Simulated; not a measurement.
# NaB: from a guess to a relaxed structure, part 3 of 3

The task: take a trial cell of NaB to zero force and stress.

DFT PBE, scalar-relativistic, plane waves, PAW.

**4. Relaxation on the finer mesh**

The end of the coarse run is made exact in the group found at a tolerance of 0.06 Å and reduced to its primitive cell.

Input file input.yaml:

```yaml
crystal:
  lattice:
    - [3.1222021538, 0.0, 0.0]
    - [0.0, 5.0247650726, 0.0]
    - [0.0, 0.0, 11.1545473945]
  atoms:
    - { symbol: Na, position: [0.0, 0.0, 0.1165281152] }
    - { symbol: Na, position: [0.5, 0.0, 0.5912286102] }
    - { symbol: Na, position: [0.0, 0.5, 0.4087713898] }
    - { symbol: Na, position: [0.5, 0.5, 0.8834718848] }
    - { symbol: B, position: [0.0, 0.0, 0.3477035376] }
    - { symbol: B, position: [0.5, 0.0, 0.3427804455] }
    - { symbol: B, position: [0.0, 0.5, 0.6572195545] }
    - { symbol: B, position: [0.5, 0.5, 0.6522964624] }
basis:
  ecutwfc: 420
kpoints:
  mp_grid: { grid: [12, 8, 4] }
hamiltonian:
  xc: pbe
scf:
  occupations: { method: gaussian, width: 0.1 }
output:
  forces: true
  stress: true
  eigenvalues: true
relax:
  adjacent_minimum: "off"
  f_tol: 0.01
  max_steps: 80
  cell: { stress_tol: 0.05 }
```

Run with:

```console
$ dft run input.yaml --threads 1 --pin off --max-ram 2560MiB --backend cpu --events-out ev --progress --plain --runs-dir out
```

The log of the run:

```text
Warning: RAYON_NUM_THREADS=1 ignored (pool sized by the plan → 1); use --threads N
Engine: dft, aarch64-unknown-linux-gnu
Pseudopotentials: kind: paw
Pseudopotential: Na, paw, valence charge 9, recommended cutoff 420 eV (normal), Na.paw
Pseudopotential: B, paw, valence charge 3, recommended cutoff 420 eV (normal), B.paw
Functional definition: PBE
  parameter kappa = 0.804
  parameter beta = 0.06672455060314922
  exchange = pbe_x(kappa = kappa, mu = beta*pi^2/3)
  correlation = pbe_c(beta = beta)
Crystal: 8 atoms, lattice volume = 174.996 Å³
Basis set: ecut = 420 eV, 3427 PW (Γ), exchange–correlation on 48×72×150 points (8 copies of the dense FFT grid, shifted against one another)
Bands: 32, of which v1, the nominal top of the filled ones, is band 24 counted from 1 (23 counted from 0)
Symmetry: 8 space group operations
Space group: Pmmn (ITA 59), of the structure as read, at distance tolerance 5.6e-5 Å
k-points: 105 of 384
Non-local potential: Na, projectors of the file, l = 0: 3, l = 1: 2, l = 2: 1
Non-local potential: B, projectors of the file, l = 0: 2, l = 1: 2, l = 2: 1
PAW form: soft (Blöchl's): semilocal exchange-correlation on the pseudo side does not see the compensation charge
PAW one-centre angular grid: Na, 110 points (default); XC on 64 Gauss nodes
PAW one-centre angular grid: B, 110 points (default); XC on 64 Gauss nodes
Initial density: superposition of atomic densities (neutral atoms: chi_scale 0, normalization atom), corrected by the library's trained network
Initial wavefunctions: pseudopotential atomic-orbital guess
Functional: x = pbe(κ = 0.804, μ = 0.2195149727645171), c = pbe(β = 0.06672455060314922)
SCF iter   1: F=—  HF=-6567.700654 eV  |F-HF|=—  |Δ(HF+E_count)|=         —  Δρ=2.25e-3  dr2=1.46e-2  ethr=1.77e-3  ⟨swp⟩=6.9  Hψ=14882  notcnv=0  defer=53
preconditioner: auto → LDOS  [metal: Δε(μ)=0.006 eV  Ē_g=7.365 eV  σ=0.100 eV  W_gap=0.03  n_scr=26 (ndim 8)  ℏωp=11.2 eV  f_vac=0.091  D(μ)=1.97/eV (n_scr^D=10)  β→1.0]
SCF iter   2: F=—  HF=-6567.699786 eV  |F-HF|=—  |Δ(HF+E_count)|=   8.68e-4  Δρ=8.65e-4  dr2=1.00e-3  ethr=3.05e-5  ⟨swp⟩=2.2  Hψ=6441  notcnv=0  defer=76
SCF iter   3: F=—  HF=-6567.699626 eV  |F-HF|=—  |Δ(HF+E_count)|=   1.60e-4  Δρ=4.28e-4  dr2=2.24e-4  ethr=2.09e-6  ⟨swp⟩=2.0  Hψ=5628  notcnv=0  defer=76
SCF iter   4: F=—  HF=-6567.699534 eV  |F-HF|=—  |Δ(HF+E_count)|=   9.13e-5  Δρ=1.43e-4  dr2=4.57e-5  ethr=4.66e-7  ⟨swp⟩=2.9  Hψ=5474  notcnv=0  defer=76
SCF iter   5: F=—  HF=-6567.699305 eV  |F-HF|=—  |Δ(HF+E_count)|=   2.29e-4  Δρ=4.38e-5  dr2=2.26e-6  ethr=9.52e-8  ⟨swp⟩=2.4  Hψ=4933  notcnv=0  defer=76
SCF iter   6: F=-6567.699304 eV  HF=-6567.699304 eV  |F-HF|=3.50e-8  |Δ(HF+E_count)|=   1.08e-6  Δρ=5.71e-6  dr2=4.60e-8  ethr=2.08e-10  ⟨swp⟩=9.2  Hψ=16633  notcnv=0
SCF 1 converged in 6 iterations: F = -6567.699304 eV  dr2 = 4.60e-8
relax step   1: F+E_penalty+E_count = -6567.69930430 eV  Δ(F+E_penalty+E_count) = +0.000e0 eV  max|allowed force component| = 4.635e-2 eV/Å  Δτ_max = 0.0000 Å  P = +0.205 GPa  Ω = 174.996 Å³  (6 SCF iters, dr2 threshold 1.00e-7 eV, accepted)
Crystal: 8 atoms, lattice volume = 178.035 Å³
Basis set: ecut = 420 eV, 3479 PW (Γ), exchange–correlation on 48×72×150 points (8 copies of the dense FFT grid, shifted against one another)
Initial density: handed on by an earlier stage of this run
Initial wavefunctions: those handed on with the density
iter 1 solved again at ethr=1.12e-4 eV; its pass at ethr=3.10e-3 eV (dr2=5.39e-2 eV) is discarded
SCF iter   1: F=—  HF=-6567.708082 eV  |F-HF|=—  |Δ(HF+E_count)|=         —  Δρ=5.41e-3  dr2=5.26e-2  ethr=1.12e-4  ⟨swp⟩=1.4  Hψ=16949  notcnv=0
preconditioner: auto → LDOS  [metal: Δε(μ)=0.036 eV  Ē_g=7.352 eV  σ=0.100 eV  W_gap=0.20  n_scr=26 (ndim 8)  ℏωp=11.1 eV  f_vac=0.101  D(μ)=2.36/eV (n_scr^D=10)  β→1.0]
SCF iter   2: F=—  HF=-6567.699788 eV  |F-HF|=—  |Δ(HF+E_count)|=   8.29e-3  Δρ=1.96e-3  dr2=1.19e-2  ethr=1.10e-4  ⟨swp⟩=2.4  Hψ=4702  notcnv=0
SCF iter   3: F=—  HF=-6567.697024 eV  |F-HF|=—  |Δ(HF+E_count)|=   2.76e-3  Δρ=2.54e-4  dr2=9.58e-5  ethr=2.49e-5  ⟨swp⟩=2.0  Hψ=4091  notcnv=0
SCF iter   4: F=—  HF=-6567.696914 eV  |F-HF|=—  |Δ(HF+E_count)|=   1.10e-4  Δρ=5.89e-5  dr2=4.36e-6  ethr=2.00e-7  ⟨swp⟩=2.0  Hψ=5482  notcnv=0
SCF iter   5: F=—  HF=-6567.696916 eV  |F-HF|=—  |Δ(HF+E_count)|=   1.30e-6  Δρ=2.40e-5  dr2=5.05e-7  ethr=7.07e-10  ⟨swp⟩=8.2  Hψ=16248  notcnv=0
SCF iter   6: F=-6567.696916 eV  HF=-6567.696916 eV  |F-HF|=1.09e-8  |Δ(HF+E_count)|=   1.31e-7  Δρ=3.15e-6  dr2=3.22e-8  ethr=7.07e-10  ⟨swp⟩=4.5  Hψ=10630  notcnv=0
SCF 2 converged in 6 iterations: F = -6567.696916 eV  dr2 = 3.22e-8
relax step   2: F+E_penalty+E_count = -6567.69691559 eV  Δ(F+E_penalty+E_count) = +2.389e-3 eV  max|allowed force component| = 5.733e-2 eV/Å  Δτ_max = 0.0975 Å  P = +0.086 GPa  Ω = 178.035 Å³  energy of the carried Pulay correction = -1.026e-3 eV  (6 SCF iters, dr2 threshold 3.39e-7 eV, rejected (line search))
Crystal: 8 atoms, lattice volume = 176.690 Å³
Basis set: ecut = 420 eV, 3467 PW (Γ), exchange–correlation on 48×72×150 points (8 copies of the dense FFT grid, shifted against one another)
iter 1 solved again at ethr=3.16e-5 eV; its pass at ethr=3.10e-3 eV (dr2=1.52e-2 eV) is discarded
SCF iter   1: F=—  HF=-6567.705161 eV  |F-HF|=—  |Δ(HF+E_count)|=         —  Δρ=3.10e-3  dr2=1.66e-2  ethr=3.16e-5  ⟨swp⟩=1.8  Hψ=15087  notcnv=0
preconditioner: auto → LDOS  [metal: Δε(μ)=0.004 eV  Ē_g=7.359 eV  σ=0.100 eV  W_gap=0.02  n_scr=26 (ndim 8)  ℏωp=11.2 eV  f_vac=0.094  D(μ)=1.97/eV (n_scr^D=10)  β→1.0]
SCF iter   2: F=—  HF=-6567.702616 eV  |F-HF|=—  |Δ(HF+E_count)|=   2.54e-3  Δρ=1.09e-3  dr2=4.26e-3  ethr=3.16e-5  ⟨swp⟩=2.0  Hψ=4173  notcnv=0
SCF iter   3: F=—  HF=-6567.701642 eV  |F-HF|=—  |Δ(HF+E_count)|=   9.74e-4  Δρ=1.41e-4  dr2=2.97e-5  ethr=8.87e-6  ⟨swp⟩=2.0  Hψ=4070  notcnv=0
SCF iter   4: F=—  HF=-6567.701497 eV  |F-HF|=—  |Δ(HF+E_count)|=   1.45e-4  Δρ=2.40e-5  dr2=8.49e-7  ethr=6.19e-8  ⟨swp⟩=2.1  Hψ=4437  notcnv=0
SCF iter   5: F=—  HF=-6567.701496 eV  |F-HF|=—  |Δ(HF+E_count)|=   5.64e-7  Δρ=9.37e-6  dr2=8.17e-8  ethr=1.77e-9  ⟨swp⟩=2.0  Hψ=5874  notcnv=0
SCF iter   6: F=—  HF=-6567.701496 eV  |F-HF|=—  |Δ(HF+E_count)|=   3.00e-8  Δρ=2.05e-6  dr2=6.94e-9  ethr=1.70e-10  ⟨swp⟩=2.0  Hψ=5543  notcnv=0
SCF iter   7: F=—  HF=-6567.701496 eV  |F-HF|=—  |Δ(HF+E_count)|=  7.29e-10  Δρ=3.25e-7  dr2=3.61e-10  ethr=1.45e-11  ⟨swp⟩=2.0  Hψ=5791  notcnv=0
SCF iter   8: F=-6567.701496 eV  HF=-6567.701496 eV  |F-HF|=1.82e-12  |Δ(HF+E_count)|=  1.24e-10  Δρ=5.13e-8  dr2=6.91e-12  ethr=1.00e-12  ⟨swp⟩=5.9  Hψ=12284  notcnv=0
SCF 3 converged in 8 iterations: F = -6567.701496 eV  dr2 = 6.91e-12
relax step   3: F+E_penalty+E_count = -6567.70149620 eV  Δ(F+E_penalty+E_count) = -2.192e-3 eV  max|allowed force component| = 5.838e-3 eV/Å  Δτ_max = 0.0445 Å  P = +0.088 GPa  Ω = 176.690 Å³  energy of the carried Pulay correction = -5.739e-4 eV  (8 SCF iters, accepted)
Crystal: 8 atoms, lattice volume = 177.640 Å³
Basis set: ecut = 420 eV, 3483 PW (Γ), exchange–correlation on 48×72×150 points (8 copies of the dense FFT grid, shifted against one another)
iter 1 solved again at ethr=4.21e-6 eV; its pass at ethr=3.10e-3 eV (dr2=2.02e-3 eV) is discarded
SCF iter   1: F=—  HF=-6567.701742 eV  |F-HF|=—  |Δ(HF+E_count)|=         —  Δρ=6.54e-4  dr2=2.03e-3  ethr=4.21e-6  ⟨swp⟩=1.8  Hψ=13155  notcnv=0
preconditioner: auto → LDOS  [metal: Δε(μ)=0.041 eV  Ē_g=7.329 eV  σ=0.100 eV  W_gap=0.22  n_scr=26 (ndim 8)  ℏωp=11.1 eV  f_vac=0.097  D(μ)=2.00/eV (n_scr^D=10)  β→1.0]
SCF iter   2: F=—  HF=-6567.701279 eV  |F-HF|=—  |Δ(HF+E_count)|=   4.63e-4  Δρ=2.07e-4  dr2=9.50e-5  ethr=4.21e-6  ⟨swp⟩=2.0  Hψ=4148  notcnv=0
SCF iter   3: F=—  HF=-6567.701122 eV  |F-HF|=—  |Δ(HF+E_count)|=   1.57e-4  Δρ=3.62e-5  dr2=4.77e-6  ethr=1.98e-7  ⟨swp⟩=2.0  Hψ=4152  notcnv=0
SCF iter   4: F=—  HF=-6567.701121 eV  |F-HF|=—  |Δ(HF+E_count)|=   8.28e-7  Δρ=1.19e-5  dr2=3.36e-7  ethr=9.94e-9  ⟨swp⟩=2.8  Hψ=6103  notcnv=0
SCF iter   5: F=-6567.701121 eV  HF=-6567.701121 eV  |F-HF|=1.53e-9  |Δ(HF+E_count)|=   7.69e-8  Δρ=2.18e-6  dr2=8.65e-9  ethr=9.10e-11  ⟨swp⟩=6.7  Hψ=14647  notcnv=0
SCF 4 converged in 5 iterations: F = -6567.701121 eV  dr2 = 8.65e-9
relax step   4: F+E_penalty+E_count = -6567.70112131 eV  Δ(F+E_penalty+E_count) = +3.749e-4 eV  max|allowed force component| = 6.649e-3 eV/Å  Δτ_max = 0.0047 Å  P = -0.121 GPa  Ω = 177.640 Å³  energy of the carried Pulay correction = -8.937e-4 eV  (5 SCF iters, dr2 threshold 4.37e-8 eV, rejected (line search))
Crystal: 8 atoms, lattice volume = 177.075 Å³
iter 1 solved again at ethr=2.17e-6 eV; its pass at ethr=3.10e-3 eV (dr2=1.04e-3 eV) is discarded
SCF iter   1: F=—  HF=-6567.701901 eV  |F-HF|=—  |Δ(HF+E_count)|=         —  Δρ=4.32e-4  dr2=1.06e-3  ethr=2.17e-6  ⟨swp⟩=1.6  Hψ=13091  notcnv=0
preconditioner: auto → LDOS  [metal: Δε(μ)=0.043 eV  Ē_g=7.365 eV  σ=0.100 eV  W_gap=0.24  n_scr=26 (ndim 8)  ℏωp=11.2 eV  f_vac=0.096  D(μ)=2.10/eV (n_scr^D=10)  β→1.0]
SCF iter   2: F=—  HF=-6567.701679 eV  |F-HF|=—  |Δ(HF+E_count)|=   2.22e-4  Δρ=1.38e-4  dr2=3.79e-5  ethr=2.17e-6  ⟨swp⟩=2.0  Hψ=4124  notcnv=0
SCF iter   3: F=—  HF=-6567.701542 eV  |F-HF|=—  |Δ(HF+E_count)|=   1.37e-4  Δρ=2.55e-5  dr2=2.49e-6  ethr=7.90e-8  ⟨swp⟩=2.0  Hψ=4158  notcnv=0
SCF iter   4: F=—  HF=-6567.701534 eV  |F-HF|=—  |Δ(HF+E_count)|=   7.76e-6  Δρ=7.40e-6  dr2=1.70e-7  ethr=5.18e-9  ⟨swp⟩=2.1  Hψ=4155  notcnv=0
SCF iter   5: F=—  HF=-6567.701534 eV  |F-HF|=—  |Δ(HF+E_count)|=   1.40e-8  Δρ=1.53e-6  dr2=2.88e-9  ethr=3.53e-10  ⟨swp⟩=2.1  Hψ=5410  notcnv=0
SCF iter   6: F=—  HF=-6567.701534 eV  |F-HF|=—  |Δ(HF+E_count)|=   1.87e-9  Δρ=6.01e-7  dr2=5.63e-10  ethr=5.99e-12  ⟨swp⟩=2.0  Hψ=5896  notcnv=0
SCF iter   7: F=-6567.701534 eV  HF=-6567.701534 eV  |F-HF|=2.73e-12  |Δ(HF+E_count)|=  1.10e-10  Δρ=8.32e-8  dr2=2.42e-11  ethr=1.00e-12  ⟨swp⟩=3.9  Hψ=14626  notcnv=0
SCF 5 converged in 7 iterations: F = -6567.701534 eV  dr2 = 2.42e-11
relax step   5: F+E_penalty+E_count = -6567.70153396 eV  Δ(F+E_penalty+E_count) = -3.776e-5 eV  max|allowed force component| = 2.463e-3 eV/Å  Δτ_max = 0.0039 Å  P = +0.023 GPa  Ω = 177.075 Å³  energy of the carried Pulay correction = -7.038e-4 eV  (7 SCF iters, accepted)
Basis set: ecut = 420 eV, 3467 PW (Γ), exchange–correlation on 48×72×160 points (8 copies of the dense FFT grid, shifted against one another)
Initial wavefunctions: pseudopotential atomic-orbital guess (no wavefunctions were taken with the density)
iter 1 solved again at ethr=6.54e-8 eV; its pass at ethr=3.10e-3 eV (dr2=3.14e-5 eV) is discarded
SCF iter   1: F=—  HF=-6567.698480 eV  |F-HF|=—  |Δ(HF+E_count)|=         —  Δρ=2.17e-4  dr2=7.88e-6  ethr=6.54e-8  ⟨swp⟩=3.5  Hψ=24689  notcnv=0
preconditioner: auto → LDOS  [metal: Δε(μ)=0.043 eV  Ē_g=7.357 eV  σ=0.100 eV  W_gap=0.23  n_scr=26 (ndim 8)  ℏωp=11.2 eV  f_vac=0.097  D(μ)=2.06/eV (n_scr^D=10)  β→1.0]
SCF iter   2: F=—  HF=-6567.702238 eV  |F-HF|=—  |Δ(HF+E_count)|=   3.76e-3  Δρ=2.09e-5  dr2=4.41e-6  ethr=1.64e-8  ⟨swp⟩=2.4  Hψ=5137  notcnv=0
SCF iter   3: F=—  HF=-6567.702224 eV  |F-HF|=—  |Δ(HF+E_count)|=   1.39e-5  Δρ=1.68e-5  dr2=9.52e-7  ethr=9.20e-9  ⟨swp⟩=1.9  Hψ=3670  notcnv=0
SCF iter   4: F=—  HF=-6567.702238 eV  |F-HF|=—  |Δ(HF+E_count)|=   1.33e-5  Δρ=2.18e-6  dr2=5.70e-9  ethr=1.98e-9  ⟨swp⟩=2.0  Hψ=4066  notcnv=0
SCF iter   5: F=—  HF=-6567.702238 eV  |F-HF|=—  |Δ(HF+E_count)|=   1.24e-7  Δρ=1.10e-6  dr2=1.07e-9  ethr=1.19e-11  ⟨swp⟩=2.0  Hψ=5898  notcnv=0
SCF iter   6: F=—  HF=-6567.702238 eV  |F-HF|=—  |Δ(HF+E_count)|=  5.40e-10  Δρ=1.54e-7  dr2=8.54e-11  ethr=2.23e-12  ⟨swp⟩=2.0  Hψ=5803  notcnv=0
SCF iter   7: F=-6567.702238 eV  HF=-6567.702238 eV  |F-HF|=9.09e-13  |Δ(HF+E_count)|=  5.73e-11  Δρ=2.44e-8  dr2=3.71e-12  ethr=1.00e-12  ⟨swp⟩=5.6  Hψ=11929  notcnv=0
SCF 6 converged in 7 iterations: F = -6567.702238 eV  dr2 = 3.71e-12
relax step   6: F+E_penalty+E_count = -6567.70223789 eV  Δ(F+E_penalty+E_count) = -7.039e-4 eV  max|allowed force component| = 2.464e-3 eV/Å  Δτ_max = 0.0000 Å  P = +0.028 GPa  Ω = 177.075 Å³  stress off target by 4.42e-2 GPa  SCF on the basis re-selected at this cell (its energy is not comparable with the rows above)  (7 SCF iters)
basis re-selected at this cell: Δ(F+E_penalty+E_count) = -7.039e-4 eV, ΔP = +0.004 GPa vs the last step (what re-selecting the basis moved, of the pressure what is left beyond the Pulay correction that the steps carried, after the strain that the cell walked since its last selection, with what the two solves' SCF thresholds leave and, on support functions, any second-order correction that the steps lacked; it is no measure of the basis error at this ecutwfc). The dense FFT grid was sized anew with the basis: this SCF ran on 24×36×80 points, the steps before it on 24×36×75, so part of this shift can come from that change (see relax.cell in the input reference). This SCF's stress stands 4.42e-2 GPa from its target on what of the cell is left free (relax.cell.stress_tol is 5.00e-2 GPa) and its largest allowed force component is 2.46e-3 eV/Å (relax.f_tol is 1.00e-2 eV/Å): within both
SCF converged after 7 iterations
Free energy (F): -6567.702238 eV
Harris-Foulkes:  -6567.702238 eV  (|F-HF|=9.09e-13)
Internal energy: -6567.691986 eV  (E = F + TS)
E sigma→0 (E₀):  -6567.697112 eV
Entropy (-TS):   -0.010252 eV (-1.281 meV/atom)
Fermi energy:    2.496912 eV
--- Per-component energies (eV) ---
  E_band       = -955.176641
  E_kinetic    = 667.006855
  E_local      = -6414.041212  (includes V_loc(G=0)·N_el)
  E_nonlocal   = 511.291401
  E_hartree    = 2398.301677
  E_xc         = -279.347481
  E_vxc        = -345.891372  (∫ρ·V_xc dr)
  E_paw        = -1367.223845  (= ΣΔE_a)
  E_vpaw       = -170.145585  (= ΣTr[D̂ρ^β])
  E_aug_tail   = -0.000148  (compensation charges beyond the density's cutoff)
  E_ewald      = -2083.679234
  E_smearing   = -0.010252  (= −TS)
  E_closure    = -0.000000  (closes the sum)
  Σ components = -6567.702238   (vs F -6567.702238, Δ=0.00e0)
--- Forces (eV/Å), atoms counted from 1 ---
  atom   1  Na     0.00000000     0.00000000     0.00030133
  atom   2  Na     0.00000000     0.00000000    -0.00114472
  atom   3  Na     0.00000000     0.00000000     0.00114472
  atom   4  Na     0.00000000     0.00000000    -0.00030133
  atom   5  B      0.00000000     0.00000000    -0.00159522
  atom   6  B      0.00000000     0.00000000    -0.00246360
  atom   7  B      0.00000000     0.00000000     0.00246360
  atom   8  B      0.00000000     0.00000000     0.00159522
  max |Σ_I F_I| component: 0.00e0 eV/Å
--- Stress (GPa, compression-positive) ---
        0.044166       0.000000       0.000000
        0.000000       0.018167       0.000000
        0.000000       0.000000       0.020292
  P = ⅓ Tr σ = 0.0275 GPa (0.275 kbar)
--- Band table (eV; the first three rows and the last of 105) ---
  k-point 0: bands = ["-50.3937", "-50.3932", "-49.7502", "-49.7480", "-22.3259", "-22.3200", "-22.2997", "-22.2984", "-22.2790", "-22.2720", "-21.6726", "-21.6720", "-21.6658", "-21.6592", "-21.6540", "-21.6283", "-6.9730", "-6.6620", "-1.0151", "-0.5840", "-0.5564", "-0.0938", "-0.0385", "0.2973", "0.9596", "4.1388", "4.7293", "5.3790", "5.9746", "7.0075", "7.7865", "8.1918"]
  k-point 1: bands = ["-50.3937", "-50.3932", "-49.7502", "-49.7480", "-22.3259", "-22.3200", "-22.2997", "-22.2984", "-22.2790", "-22.2720", "-21.6725", "-21.6720", "-21.6658", "-21.6592", "-21.6540", "-21.6283", "-6.9723", "-6.6631", "-0.9628", "-0.5840", "-0.5564", "-0.1933", "-0.0933", "0.2965", "1.1321", "3.7805", "4.8993", "5.7254", "6.0210", "6.7466", "7.6913", "8.0772"]
  k-point 2: bands = ["-50.3937", "-50.3932", "-49.7502", "-49.7480", "-22.3259", "-22.3200", "-22.2997", "-22.2984", "-22.2790", "-22.2720", "-21.6725", "-21.6720", "-21.6658", "-21.6592", "-21.6540", "-21.6283", "-6.9715", "-6.6641", "-0.8934", "-0.5841", "-0.5564", "-0.3425", "-0.0928", "0.2956", "1.2917", "3.5283", "4.9703", "6.0747", "6.1471", "6.5790", "7.4413", "7.7089"]
  k-point 104: bands = ["-50.3867", "-50.3867", "-49.7423", "-49.7423", "-22.4014", "-22.4014", "-22.3118", "-22.3118", "-22.2630", "-22.2630", "-21.7723", "-21.7723", "-21.6535", "-21.6535", "-21.6286", "-21.6286", "-4.3636", "-4.3636", "-4.3187", "-4.3187", "2.6129", "2.6129", "2.7461", "2.7461", "3.5172", "3.5172", "3.6479", "3.6479", "5.6827", "5.6827", "6.1891", "6.1891"]
--- Relaxed structure (5 steps of the walk, 3 accepted, 1 SCFs on fresh bases) ---
  F+E_penalty+E_count = -6567.70223789 eV   max|allowed force component| = 2.464e-3 eV/Å   (the final SCF, on the basis selected at the relaxed cell)
  cell:  # Å, volume = 177.0751 Å³
    - [3.1261358600433637, 0.0, 0.0]
    - [0.0, 5.044728372290038, 0.0]
    - [0.0, 0.0, 11.228245584443101]
  atoms:
    - { symbol: Na, position: [0.0, 0.0, 0.1204856630031659] }
    - { symbol: Na, position: [0.5, 0.0, 0.590880626440102] }
    - { symbol: Na, position: [0.0, 0.5, 0.40911937355989797] }
    - { symbol: Na, position: [0.5, 0.5, 0.8795143369968341] }
    - { symbol: B, position: [0.0, 0.0, 0.3495244528719028] }
    - { symbol: B, position: [0.5, 0.0, 0.3446249038824545] }
    - { symbol: B, position: [0.0, 0.5, 0.6553750961175455] }
    - { symbol: B, position: [0.5, 0.5, 0.6504755471280973] }
```

It took 6.8 min on 1 thread of Arm Neoverse N1, shared host; peak memory 0.68 GiB.

Relaxation path:

```csv
step,energy from step 1 (eV/cell),largest force component (eV/Å),pressure (GPa),volume (Å³)
1,0.0000,0.0464,0.21,175.00
2,0.0024,0.0573,0.09,178.03
3,-0.0022,0.0058,0.09,176.69
4,-0.0018,0.0066,-0.12,177.64
5,-0.0022,0.0025,0.02,177.08
6,-0.0029,0.0025,0.03,177.08
```

Step 1 is the start. Step 6 repeats the geometry before it on a plane-wave basis chosen anew for that cell, so its energy need not be comparable with the rows above. Steps 2, 4 were tried and not accepted.

|  | before | after | change |
| --- | --- | --- | --- |
| a (Å) | 3.122 | 3.126 | +0.1 % |
| b (Å) | 5.025 | 5.045 | +0.4 % |
| c (Å) | 11.155 | 11.228 | +0.7 % |
| volume (Å³/atom) | 21.87 | 22.13 | +1.2 % |
| shortest distance (Å) | 1.562 | 1.564 | +0.1 % |
| space group (0.01 Å) | Pmmn | Pmmn | same |

Forces and stress were held to the start's 8 operations: a distortion of lower symmetry was not tested.

**5. Results**

What follows sums up all 3 parts. Changes of volume or cell count from the first structure of part 1.

```
                              quantity                                                                       value
symmetry at the end (tolerance 0.05 Å)                                                   space group Pmmn (No. 59)
                     conventional cell  a = 3.126 Å, b = 5.045 Å, c = 11.228 Å, α = 90.00°, β = 90.00°, γ = 90.00°
                                volume                                                               22.13 Å³/atom
              energy over the elements                                                               +0.20 eV/atom
                       gap on the mesh                                                                none (metal)
```

**Reading.** The space group Pmmn (No. 59) is kept, and the volume per atom grows by 25.6 % from the first guess. The formation energy is positive, so the separate elements lie lower. No finished test with a distortion of lower symmetry is shown, so the end may be a saddle point.
